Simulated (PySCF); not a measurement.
# diethylene glycol (C₄H₁₀O₃): geometry, NMR shifts, spin-spin couplings and electronic excitations

What NMR shifts, spin-spin couplings and electronic excitations should diethylene glycol (C₄H₁₀O₃) (`OCCOCCO`) show?

Programs: PySCF 2.14.0, with density-fitted response routines of our own. Each step states its level of theory. These are calculated values for one molecule in the gas phase, unless marked as measured. Atoms are numbered from 0 throughout.

### 1 The starting structure

17 atoms, charge 0, multiplicity 1; geometry from: GFN2-xTB.

Bonds of the start (Å): O0–C1 1.40, C1–C2 1.53, C2–O3 1.41, O3–C4 1.41, C4–C5 1.53, C5–O6 1.40, O0–H7 0.96, C1–H8 1.09, C1–H9 1.10, C2–H10 1.10, C2–H11 1.10, C4–H12 1.10, C4–H13 1.10, C5–H14 1.09, C5–H15 1.10, O6–H16 0.96.

### 2 Geometry optimisation at PBE0-D3(BJ)/def2-SVP

What the job is given:

```
{"job": {"xc": "PBE0", "basis": "def2-SVP", "d3": "d3bj", "grid": 1, "kind": "geom"}, "charge": 0, "multiplicity": 1}
O     -1.847788     1.543823    -1.273434
C     -2.114672     0.215386    -0.912693
C     -0.832507    -0.598354    -0.739095
O     -0.116523    -0.055319     0.349799
C      1.103090    -0.720107     0.602137
C      1.780482    -0.028688     1.785055
O      2.138004     1.293573     1.485305
H     -1.234469     1.903222    -0.621582
H     -2.714563    -0.210107    -1.719500
H     -2.689406     0.175856     0.023165
H     -1.079388    -1.652247    -0.545975
H     -0.225782    -0.541066    -1.655029
H      0.919320    -1.777890     0.839414
H      1.751866    -0.666293    -0.284598
H      2.705923    -0.550628     2.035646
H      1.103053    -0.060931     2.649752
H      1.346362     1.741801     1.165000
```

**Question.** This job is followed by: GIAO PBE0/pcSseg-1 NMR shielding, non-relativistic, gas phase; B3LYP/pcJ-1 indirect spin-spin coupling, non-relativistic, gas phase; TDDFT wB97X-D/def2-SVPD, vertical, gas phase, core orbitals frozen in the response; GIAO WP04/pcSseg-1 NMR shielding, non-relativistic, gas phase. What will the session give for the following? point group; rotational constants (main isotopes); ¹³C shifts against TMS (PBE0/pcSseg-1, means over atoms taken as alike); ¹H shifts against TMS (PBE0/pcSseg-1, means over atoms taken as alike); ¹⁷O shifts against H2O (PBE0/pcSseg-1, means over atoms taken as alike); largest coupling of the table (B3LYP/pcJ-1); lowest singlet (wB97X-D/def2-SVPD); brightest single state of those computed; lowest triplet; vertical ionisation energy (ΔSCF); range of the shift of O0.

As calculated:

| quantity | value |
| --- | --- |
| point group | C1 |
| rotational constants (main isotopes) | 5.25, 1.29, 1.09 GHz |
| ¹³C shifts against TMS (PBE0/pcSseg-1, means over atoms taken as alike) | 75.0, 63.7 ppm |
| ¹H shifts against TMS (PBE0/pcSseg-1, means over atoms taken as alike) | 3.68, 3.31, 0.90 ppm |
| ¹⁷O shifts against H2O (PBE0/pcSseg-1, means over atoms taken as alike) | 32.5, 26.8 ppm |
| largest coupling of the table (B3LYP/pcJ-1) | ¹J(C,H) C1–H8, 146.0 Hz |
| lowest singlet (wB97X-D/def2-SVPD) | 7.49 eV (165 nm), f = 0.007 |
| brightest single state of those computed | state 10, 9.01 eV, f = 0.106 |
| lowest triplet | 7.26 eV |
| vertical ionisation energy (ΔSCF) | 10.24 eV |
| range of the shift of O0 | 24.7 to 26.8 ppm |

**Reading.** Relaxing lowered the energy by 0.040 eV in 4 steps; the close pair that moved most is C1–C2, from 1.528 to 1.510 Å. At PBE0/pcSseg-1: Shielding is most anisotropic at O3 (span 97 ppm, paramagnetic term -100 ppm). Of the pairs tabulated at B3LYP/pcJ-1, C1–H8 (mean over like pairs) couples most strongly (146.0 Hz; Fermi contact 144.9 Hz). Couplings across rotatable bonds belong to this one conformer; where others are populated, the observed values are averages, and the simulated multiplets take (2 J gauche + J anti)/3 across rotating chain bonds. The lowest singlet, at 7.49 eV, is HOMO→LUMO 0.66 and is weak; of the 10 states computed, the strongest absorption comes from state 10 at 9.01 eV (the last computed, so partners may be missing). The lowest triplet lies 0.23 eV below the lowest singlet (triplets in Tamm-Dancoff, singlets in full TDDFT). ΔSCF puts the ionisation energy at 10.24 eV, 0.26 eV above −ε(HOMO). The dipole moment, 2.95 D, compares with 5.49 D measured (one conformer here). Across the 2 runs the shift of O0 (with its like atoms) moves most, between 24.7 (WP04/pcSseg-1) and 26.8 ppm (PBE0/pcSseg-1).

**Sources of the measured values.**

From Muller, Mokrushina, Arlt, J. Chem. Eng. Data 57 (2012) 1231, supporting information: dipole moment (phase not stated) 5.486 D.

Wall-clock times with 17 atoms in the input: PBE0/pcSseg-1 NMR shielding, 26 s; WP04/pcSseg-1 NMR shielding, 38 s; PBE0-D3(BJ)/def2-SVP geometry optimisation, 50 s; B3LYP/pcJ-1 indirect spin-spin coupling, 1.9 min; TDDFT wB97X-D/def2-SVPD, 6.7 min. They ran on one thread (processor not recorded). The times give a sense of scale, and aren't a controlled comparison.
